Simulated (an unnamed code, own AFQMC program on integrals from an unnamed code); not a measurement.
**OsO₄ (singlet): AFQMC on the coupled-cluster ladder, def2-TZVP**

Aim: compute OsO₄ (singlet) with auxiliary-field quantum Monte Carlo on the same integrals as coupled cluster, and set the energies side by side.

Method: def2-TZVP, frozen cores; program: unnamed code, Gaussian basis, and an in-house AFQMC program on its integrals; all values are calculated.

The runs, in order: PBE (unrestricted); CCSD(T) on RHF; r2SCAN (unrestricted); CCSD(T) on RHF; PBE0 (unrestricted); B3LYP (unrestricted); CCSD(T) on RHF; wB97M-V (unrestricted); B2PLYP (unrestricted); Phaseless AFQMC, single-determinant trial on RHF; UHF; CCSD(T) on UHF; Phaseless AFQMC, single-determinant trial on UHF.

13 further runs of the same task are left out: 4 that didn't finish, 9 set aside as unsound or not needed.

### 1 The geometry

The geometry is a PBE0/def2-SVP stationary point (not a proven minimum). No spin-orbit coupling is included. Elements past krypton take def2 core potentials.

5 atoms, charge 0, spin multiplicity 1.

Atoms are counted from 1 here; the program's logs count them from 0.

Bond lengths: O1–Os2 1.693 Å, Os2–O3 1.693 Å, Os2–O4 1.693 Å, Os2–O5 1.693 Å. Angles: O1–Os2–O3 109.5°, O1–Os2–O4 109.5°, O1–Os2–O5 109.5°, O3–Os2–O4 109.5°, O3–Os2–O5 109.5°, O4–Os2–O5 109.5°.

### 2 PBE (unrestricted)

Contents of in.yaml:

```yaml
crystal:
  periodic: [false, false, false]
  atoms:
    - {symbol: O, position_ang: [-0.893037, -0.135272, 1.431783]}
    - {symbol: Os, position_ang: [-0.000002, 0.000000, 0.000000]}
    - {symbol: O, position_ang: [1.433985, -0.888233, 0.143301]}
    - {symbol: O, position_ang: [-0.911156, -0.604054, -1.292567]}
    - {symbol: O, position_ang: [0.370200, 1.627559, -0.282518]}
basis:
  gaussian: {orbitals: def2-TZVP}
magnetization: {spin_polarized: true, initial_magnetization: 0}
hamiltonian: {xc: {name: PBE}}
output: {orbitals: {seedname: orbitals}}
```

Command:

```
$ dft run in.yaml --threads 1 --pin off --events-out ev --progress --plain --max-ram 5632MiB --backend cpu
```

What it wrote:

```text
Functional definition: PBE
  name "PBE"
  cite "Perdew, Burke & Ernzerhof, Phys. Rev. Lett. 77, 3865 (1996) doi:10.1103/PhysRevLett.77.3865"
  parent pbe
  parameter kappa = 0.804
  parameter beta = 0.06672455060314922
  exchange = pbe_x(kappa = kappa, mu = beta*pi^2/3)
  correlation = pbe_c(beta = beta)
956 factors; their error is unknown
mean field evaluation 1: about -10620.4990 eV, gradient 1.0e2 eV
mean field evaluation 2: about -10378.3792 eV, gradient 2.7e2 eV
mean field evaluation 4: about -10653.4868 eV, gradient 2.0e1 eV
mean field evaluation 8: about -10654.9285 eV, gradient 2.0e-2 eV
mean field evaluation 16: about -10654.9129 eV, gradient 2.9e-5 eV
mean field -10654.91286780 eV, -391.5608257323 hartree, gradient 2.9e-5 eV, S^2 0.000000; 0 other end points of the search recorded, 0 dependent functions left out
reference -10654.91290876 eV, -391.5608272376 hartree; 24, 24 occupied and 140, 140 virtual orbitals, 956 factors
Total energy: -10654.91290876 eV, -391.5608272376 hartree
```

Run time: 4.1 s. Hardware: 1 thread of AMD EPYC 7R13 (Zen 3), shared host; peak memory 0.72 GiB.

From the report: ⟨S²⟩ of the determinant 0.000 (pure singlet: 0.00).

### 3 CCSD(T) on RHF

Changes to in.yaml since step 2:

```diff
@@ -10,4 +10,3 @@
   gaussian: {orbitals: def2-TZVP}
-magnetization: {spin_polarized: true, initial_magnetization: 0}
-hamiltonian: {xc: {name: PBE}}
-output: {orbitals: {seedname: orbitals}}
+magnetization: {spin_polarized: false}
+correlation: {method: ccsd_t, electrons: outside_noble_gas, hamiltonian_folder: ham}
```

Command:

```
$ dft run in.yaml --threads 1 --pin off --events-out ev --progress --plain --max-ram 16896MiB --backend cuda --devices 0, --max-vram 18GiB
```

What it wrote, shortened:

```text
Functional definition: HF
  name "HF"
  cite "Fock, Z. Phys. 61, 126 (1930) doi:10.1007/BF01340294"
  parent pbe
[...]
1209 factors; integrals over basis functions are off by at most 6.1e-4 eV
[...]
mean field -10592.67692918 eV, -389.2736971732 hartree, gradient 2.2e-6 eV, S^2 0.000000; 0 other end points of the search recorded, 0 dependent functions left out; unrestricted orbitals would lower it
8 core orbitals not correlated: weight in the atoms' cores, before any rotation towards them, 0.993 or more for the frozen orbitals, at most 0.005 for the correlated occupied ones
reference -10592.67692918 eV, -389.2736971732 hartree; 16, 16 occupied and 140, 140 virtual orbitals, 1209 factors
second order -40.09226893 eV of doubles, -0.00000000 eV of singles
cycle   1  -30.73981091 eV  change     9.4e0 eV  update   4.5e-1
[...]
cycle  12  -35.15880984 eV  change   -6.9e-6 eV  update   9.6e-6
perturbative correction -2.89362090 eV, -0.1063386066 hartree
Total energy: -10630.72935992 eV, -390.6720982101 hartree
```

Wall time 8 s (1 × NVIDIA H100 80GB HBM3 with 1 thread of AMD EPYC 7R13 (Zen 3), shared host); peak host memory 0.84 GiB.

From the report: correlation -38.0524 eV; T1 0.028; largest double amplitude 0.05.

This run also writes the integrals to the folder ham.

### 4 r2SCAN (unrestricted)

Changes to in.yaml since step 3:

```diff
@@ -10,3 +10,3 @@
   gaussian: {orbitals: def2-TZVP}
-magnetization: {spin_polarized: false}
-correlation: {method: ccsd_t, electrons: outside_noble_gas, hamiltonian_folder: ham}
+magnetization: {spin_polarized: true, initial_magnetization: 0}
+hamiltonian: {xc: {name: r2SCAN}}
```

Command:

```
$ dft run in.yaml --threads 1 --pin off --events-out ev --progress --plain --max-ram 5632MiB --backend cpu
```

What it wrote:

```text
Functional definition: r2SCAN
  name "r2SCAN"
  cite "Furness, Kaplan, Ning, Perdew & Sun, J. Phys. Chem. Lett. 11, 8208 (2020) doi:10.1021/acs.jpclett.0c02405"
  cite "Furness, Kaplan, Ning, Perdew & Sun, J. Phys. Chem. Lett. 11, 9248 (2020) doi:10.1021/acs.jpclett.0c03077"
  parent r2scan
  parameter k0 = 0.174
  parameter k1 = 0.065
  parameter a1 = 4.9479
  exchange = r2scan_x(k0 = k0, k1 = k1, a1 = a1)
  correlation = r2scan_c
956 factors; their error is unknown
mean field evaluation 1: about -10627.4605 eV, gradient 9.9e1 eV
mean field evaluation 2: about -10418.6052 eV, gradient 2.5e2 eV
mean field evaluation 4: about -10657.7501 eV, gradient 1.5e1 eV
mean field evaluation 8: about -10658.5622 eV, gradient 1.6e-1 eV
mean field evaluation 16: about -10658.5534 eV, gradient 6.6e-5 eV
mean field -10658.55340448 eV, -391.6946129877 hartree, gradient 6.6e-5 eV, S^2 0.000000; 0 other end points of the search recorded, 0 dependent functions left out
reference -10658.55341734 eV, -391.6946134604 hartree; 24, 24 occupied and 140, 140 virtual orbitals, 956 factors
Total energy: -10658.55341734 eV, -391.6946134604 hartree
```

It took 11 s on 1 thread of AMD EPYC 7R13 (Zen 3), shared host; peak memory 0.72 GiB.

From the report: ⟨S²⟩ of the determinant 0.000 (pure singlet: 0.00).

### 5 CCSD(T) on RHF

Changes to in.yaml since step 4:

```diff
@@ -9,4 +9,4 @@
 basis:
-  gaussian: {orbitals: def2-TZVP}
-magnetization: {spin_polarized: true, initial_magnetization: 0}
-hamiltonian: {xc: {name: r2SCAN}}
+  gaussian: {orbitals: def2-TZVPP}
+magnetization: {spin_polarized: false}
+correlation: {method: ccsd_t, electrons: outside_noble_gas}
```

Command:

```
$ dft run in.yaml --threads 1 --pin off --events-out ev --progress --plain --max-ram 16896MiB --backend cuda --devices 0, --max-vram 18GiB
```

What it wrote, shortened:

```text
Functional definition: HF
  name "HF"
  cite "Fock, Z. Phys. 61, 126 (1930) doi:10.1007/BF01340294"
  parent pbe
[...]
1208 factors; integrals over basis functions are off by at most 7.1e-4 eV
[...]
mean field -10593.10291253 eV, -389.2893517724 hartree, gradient 4.5e-6 eV, S^2 0.000000; 0 other end points of the search recorded, 0 dependent functions left out
8 core orbitals not correlated: weight in the atoms' cores, before any rotation towards them, 0.993 or more for the frozen orbitals, at most 0.005 for the correlated occupied ones
reference -10593.10291253 eV, -389.2893517724 hartree; 16, 16 occupied and 156, 156 virtual orbitals, 1208 factors
second order -40.81234982 eV of doubles, -0.00000000 eV of singles
cycle   1  -31.32354462 eV  change     9.5e0 eV  update   4.6e-1
[...]
cycle  12  -35.85781116 eV  change   -1.2e-5 eV  update   1.1e-5
perturbative correction -2.99723591 eV, -0.1101463882 hartree
Total energy: -10631.95795960 eV, -390.7172484154 hartree
```

Run time: 7.5 s. Hardware: 1 × NVIDIA H100 80GB HBM3 with 1 thread of AMD EPYC 7R13 (Zen 3), shared host; peak host memory 0.87 GiB.

From the report: correlation -38.8550 eV; T1 0.029; largest double amplitude 0.05.

### 6 PBE0 (unrestricted)

Changes to in.yaml since step 5:

```diff
@@ -9,4 +9,5 @@
 basis:
-  gaussian: {orbitals: def2-TZVPP}
-magnetization: {spin_polarized: false}
-correlation: {method: ccsd_t, electrons: outside_noble_gas}
+  gaussian: {orbitals: def2-TZVP}
+magnetization: {spin_polarized: true, initial_magnetization: 0}
+hamiltonian: {xc: {name: PBE0}}
+output: {orbitals: {seedname: orbitals}}
```

Command:

```
$ dft run in.yaml --threads 1 --pin off --events-out ev --progress --plain --max-ram 5632MiB --backend cpu
```

What it wrote:

```text
Functional definition: PBE0
  name "PBE0"
  cite "Adamo & Barone, J. Chem. Phys. 110, 6158 (1999) doi:10.1063/1.478522"
  cite "Perdew, Burke & Ernzerhof, Phys. Rev. Lett. 77, 3865 (1996) doi:10.1103/PhysRevLett.77.3865"
  parent pbe
  parameter a = 0.25
  parameter kappa = 0.804
  parameter beta = 0.06672455060314922
  exchange = (1 - a)*pbe_x(kappa = kappa, mu = beta*pi^2/3) + a*exact_x
  correlation = pbe_c(beta = beta)
1022 factors; their error is unknown
mean field evaluation 1: about -10623.8307 eV, gradient 9.2e1 eV
mean field evaluation 2: about -10468.3704 eV, gradient 2.3e2 eV
mean field evaluation 4: about -10650.5849 eV, gradient 8.5e0 eV
mean field evaluation 8: about -10650.8298 eV, gradient 1.5e-1 eV
mean field evaluation 16: about -10650.8738 eV, gradient 6.0e-5 eV
mean field -10650.87382503 eV, -391.4123936483 hartree, gradient 6.0e-5 eV, S^2 0.000000; 0 other end points of the search recorded, 0 dependent functions left out
reference -10650.87385416 eV, -391.4123947186 hartree; 24, 24 occupied and 140, 140 virtual orbitals, 1022 factors
Total energy: -10650.87385416 eV, -391.4123947186 hartree
```

It took 6.5 s on 1 thread of AMD EPYC 7R13 (Zen 3), shared host; peak memory 0.72 GiB.

From the report: ⟨S²⟩ of the determinant 0.000 (pure singlet: 0.00).

### 7 B3LYP (unrestricted)

Changes to in.yaml since step 6:

```diff
@@ -11,3 +11,2 @@
 magnetization: {spin_polarized: true, initial_magnetization: 0}
-hamiltonian: {xc: {name: PBE0}}
-output: {orbitals: {seedname: orbitals}}
+hamiltonian: {xc: {name: B3LYP}}
```

Same command.

What it wrote, shortened:

```text
Functional definition: B3LYP
  name "B3LYP"
  cite "Stephens, Devlin, Chabalowski & Frisch, J. Phys. Chem. 98, 11623 (1994) doi:10.1021/j100096a001"
  cite "Becke, Phys. Rev. A 38, 3098 (1988) doi:10.1103/PhysRevA.38.3098"
  cite "Lee, Yang & Parr, Phys. Rev. B 37, 785 (1988) doi:10.1103/PhysRevB.37.785"
  cite "Vosko, Wilk & Nusair, Can. J. Phys. 58, 1200 (1980) doi:10.1139/p80-159"
[...]
1003 factors; their error is unknown
[...]
mean field -10660.65044750 eV, -391.7716778971 hartree, gradient 4.4e-5 eV, S^2 0.000000; 0 other end points of the search recorded, 0 dependent functions left out
reference -10660.65067704 eV, -391.7716863327 hartree; 24, 24 occupied and 140, 140 virtual orbitals, 1003 factors
Total energy: -10660.65067704 eV, -391.7716863327 hartree
```

It took 7 s on 1 thread of AMD EPYC 7R13 (Zen 3), shared host; peak memory 0.72 GiB.

From the report: ⟨S²⟩ of the determinant 0.000 (pure singlet: 0.00).

### 8 CCSD(T) on RHF

Changes to in.yaml since step 7:

```diff
@@ -9,4 +9,4 @@
 basis:
-  gaussian: {orbitals: def2-TZVP}
-magnetization: {spin_polarized: true, initial_magnetization: 0}
-hamiltonian: {xc: {name: B3LYP}}
+  gaussian: {orbitals: "def2-QZVPP.json"}
+magnetization: {spin_polarized: false}
+correlation: {method: ccsd_t, electrons: outside_noble_gas}
```

Command:

```
$ dft run in.yaml --threads 1 --pin off --events-out ev --progress --plain --max-ram 16896MiB --backend cuda --devices 0, --max-vram 18GiB
```

What it wrote, shortened:

```text
Functional definition: HF
  name "HF"
  cite "Fock, Z. Phys. 61, 126 (1930) doi:10.1007/BF01340294"
  parent pbe
[...]
2058 factors; integrals over basis functions are off by at most 5.0e-4 eV
[...]
mean field -10593.53885196 eV, -389.3053722512 hartree, gradient 2.4e-6 eV, S^2 0.000000; 0 other end points of the search recorded, 0 dependent functions left out
8 core orbitals not correlated: weight in the atoms' cores, before any rotation towards them, 0.993 or more for the frozen orbitals, at most 0.005 for the correlated occupied ones
reference -10593.53885196 eV, -389.3053722512 hartree; 16, 16 occupied and 292, 292 virtual orbitals, 2058 factors
second order -43.23178091 eV of doubles, -0.00000000 eV of singles
cycle   1  -33.31131529 eV  change     9.9e0 eV  update   4.6e-1
[...]
cycle  11  -37.93390943 eV  change    2.4e-5 eV  update   2.4e-5
perturbative correction -3.20370429 eV, -0.1177339613 hartree
Total energy: -10634.67646569 eV, -390.8171516715 hartree
```

Wall time 25 s (1 × NVIDIA H100 80GB HBM3 with 1 thread of AMD EPYC 7R13 (Zen 3), shared host); peak host memory 1.7 GiB.

From the report: correlation -41.1376 eV; T1 0.029; largest double amplitude 0.05.

### 9 wB97M-V (unrestricted)

Changes to in.yaml since step 8:

```diff
@@ -9,4 +9,5 @@
 basis:
-  gaussian: {orbitals: "def2-QZVPP.json"}
-magnetization: {spin_polarized: false}
-correlation: {method: ccsd_t, electrons: outside_noble_gas}
+  gaussian: {orbitals: def2-TZVP}
+magnetization: {spin_polarized: true, initial_magnetization: 0}
+hamiltonian: {xc: {name: wB97M-V}}
+output: {orbitals: {seedname: orbitals}}
```

Command:

```
$ dft run in.yaml --threads 1 --pin off --events-out ev --progress --plain --max-ram 5632MiB --backend cpu
```

What it wrote, shortened:

```text
Functional definition: wB97M-V
  name "wB97M-V"
  cite "Mardirossian & Head-Gordon, J. Chem. Phys. 144, 214110 (2016) doi:10.1063/1.4952647"
  cite "Becke, J. Chem. Phys. 107, 8554 (1997) doi:10.1063/1.475007"
  cite "Vydrov & Van Voorhis, J. Chem. Phys. 133, 244103 (2010) doi:10.1063/1.3521275"
  # Of w^i u^j: cxij and so on, Table III.
[...]
  gx(w, u) = 1 - cx + cx01*u + cx10*w
  gss(w, u) = css00 + css04*u^4 + css10*w + css20*w^2 + css43*w^4*u^3
  gos(w, u) = cos00 + cos10*w + (cos20 + cos21*u)*w^2 + (cos60 + cos61*u)*w^6
[...]
      + integral(e_c_pw_mod_opposite_spin*gos(b97_w_opposite, b97_u_opposite)) + vv10(b, c)
983 factors; their error is unknown
187 factors; integrals over basis functions are off by at most 5.1e-6 eV
[...]
mean field -10654.39148954 eV, -391.5416654346 hartree, gradient 1.6e-5 eV, S^2 0.000000; 0 other end points of the search recorded, 0 dependent functions left out
reference -10654.39153567 eV, -391.5416671299 hartree; 24, 24 occupied and 140, 140 virtual orbitals, 983 factors
Total energy: -10654.39153567 eV, -391.5416671299 hartree
```

It took 21 s on 1 thread of AMD EPYC 7R13 (Zen 3), shared host; peak memory 0.72 GiB.

From the report: ⟨S²⟩ of the determinant 0.000 (pure singlet: 0.00).

### 10 B2PLYP (unrestricted)

Changes to in.yaml since step 9:

```diff
@@ -11,3 +11,3 @@
 magnetization: {spin_polarized: true, initial_magnetization: 0}
-hamiltonian: {xc: {name: wB97M-V}}
-output: {orbitals: {seedname: orbitals}}
+hamiltonian: {xc: {name: B2PLYP}}
+correlation: {electrons: outside_noble_gas}
```

Same command.

What it wrote, shortened:

```text
Functional definition: B2PLYP
  name "B2PLYP"
  cite "Grimme, J. Chem. Phys. 124, 034108 (2006) doi:10.1063/1.2148954"
  cite "Becke, Phys. Rev. A 38, 3098 (1988) doi:10.1103/PhysRevA.38.3098"
  cite "Lee, Yang & Parr, Phys. Rev. B 37, 785 (1988) doi:10.1103/PhysRevB.37.785"
[...]
1209 factors; integrals over basis functions are off by at most 6.1e-4 eV
[...]
mean field -10636.18820442 eV, -390.8727070450 hartree, gradient 7.8e-6 eV, S^2 0.000000; 2 other end points of the search recorded, 0 dependent functions left out
8 core orbitals not correlated: weight in the atoms' cores, before any rotation towards them, 0.995 or more for the frozen orbitals, at most 0.003 for the correlated occupied ones
reference -10636.18834736 eV, -390.8727122981 hartree; 16, 16 occupied and 140, 140 virtual orbitals, 1209 factors
second order -52.02267279 eV of doubles, -0.00000000 eV of singles
Total energy: -10650.23446901 eV, -391.3888977480 hartree
```

It took 19 s on 1 thread of AMD EPYC 7R13 (Zen 3), shared host; peak memory 3.1 GiB.

From the report: ⟨S²⟩ of the determinant 0.000 (pure singlet: 0.00).

### 11 Phaseless AFQMC, single-determinant trial on RHF

It reads the integrals that the CCSD(T) run on this determinant wrote.

Command:

```
$ afqmc ham --method phaseless --trial hf --walkers 600 --populations 10 --least-time 40 --time-step 0.005 --steps-per-block 20 --equilibration-blocks 112 --max-blocks 4000 --target-error 0.0017000000000000001 --factor-cut 1e-05 --seed 706 --taylor-order 6
```

What it wrote:

```text
orbitals 156  electrons 16 16  factors 1193 of 1209
reference energy -389.27369717 Eh
CCSD correlation -1.29206328 Eh in 14 cycles, weight of the determinant in the CISD state 0.6940
energy of the start -389.273697 Eh
 block  time / (1/Eh)  mean weight  energy / Eh
     1     0.100  1.0085  -389.731896
     2     0.200  1.0111  -389.996806
     3     0.300  1.0107  -390.152972
     4     0.400  1.0086  -390.261375
     5     0.500  1.0103  -390.379434
     6     0.600  1.0065  -390.410268
     7     0.700  1.0068  -390.458513
     8     0.800  1.0024  -390.506153
     9     0.900  1.0008  -390.468323
    10     1.000  1.0015  -390.467068
    24     2.400  1.0001  -390.632064
    47     4.700  1.0011  -390.721120
    70     7.000  0.9987  -390.695510
    93     9.300  0.9983  -390.724483
   116    11.600  1.0014  -390.746660
   139    13.900  0.9999  -390.651389
   162    16.200  1.0002  -390.667651
   185    18.500  1.0005  -390.683885
   208    20.800  0.9999  -390.607679
   231    23.100  0.9997  -390.731866
   254    25.400  0.9994  -390.680995
   277    27.700  0.9997  -390.694212
   300    30.000  0.9988  -390.664333
   323    32.300  0.9984  -390.704033
   346    34.600  0.9981  -390.752004
   369    36.900  0.9995  -390.634435
   392    39.200  1.0014  -390.640527
   415    41.500  1.0021  -390.661099
   438    43.800  1.0006  -390.626938
   461    46.100  0.9982  -390.615969
   484    48.400  0.9980  -390.604343
   507    50.700  1.0021  -390.674500
   530    53.000  0.9982  -390.664303
   553    55.300  1.0004  -390.656556
   576    57.600  1.0011  -390.744857
   599    59.900  1.0010  -390.664536
   622    62.200  1.0013  -390.759997
   645    64.500  1.0006  -390.644562
   668    66.800  0.9987  -390.660662
   691    69.100  1.0014  -390.680741
   714    71.400  0.9996  -390.687078
   737    73.700  0.9986  -390.724351
   760    76.000  0.9989  -390.636195
   783    78.300  0.9997  -390.625545
   806    80.600  1.0003  -390.727562
   829    82.900  0.9983  -390.685560
   852    85.200  1.0001  -390.839298
   875    87.500  0.9998  -390.610583
   898    89.800  1.0003  -390.669590
   921    92.100  0.9982  -390.699667
   944    94.400  1.0010  -390.607698
error from the spread of 10 populations
energy -390.681831 +/- 0.003158 Eh
```

Energy -10630.9942 ± 0.0859 eV. Caveats: constraint bias not in the error; error above the target.

### 12 UHF

Changes to in.yaml since step 10:

```diff
@@ -11,3 +11,3 @@
 magnetization: {spin_polarized: true, initial_magnetization: 0}
-hamiltonian: {xc: {name: B2PLYP}}
-correlation: {electrons: outside_noble_gas}
+hamiltonian: {xc: hf}
+output: {orbitals: {seedname: orbitals}}
```

Command:

```
$ dft run in.yaml --threads 1 --pin off --events-out ev --progress --plain --max-ram 16896MiB --backend cuda --devices 0, --max-vram 18GiB
```

What it wrote, shortened:

```text
Functional definition: HF
  name "HF"
  cite "Fock, Z. Phys. 61, 126 (1930) doi:10.1007/BF01340294"
  parent pbe
[...]
1256 factors; their error is unknown
[...]
mean field -10592.67983435 eV, -389.2738039361 hartree, gradient 8.7e-6 eV, S^2 0.237449; 6 other end points of the search recorded, 0 dependent functions left out
reference -10592.67983435 eV, -389.2738039361 hartree; 24, 24 occupied and 140, 140 virtual orbitals, 1256 factors
Total energy: -10592.67983435 eV, -389.2738039361 hartree
```

It took 12 s on 1 × NVIDIA H100 80GB HBM3 with 1 thread of AMD EPYC 7R13 (Zen 3), shared host; peak host memory 5.3 GiB.

From the report: ⟨S²⟩ of the determinant 0.237 (pure singlet: 0.00).

[end of part 1 of 2]
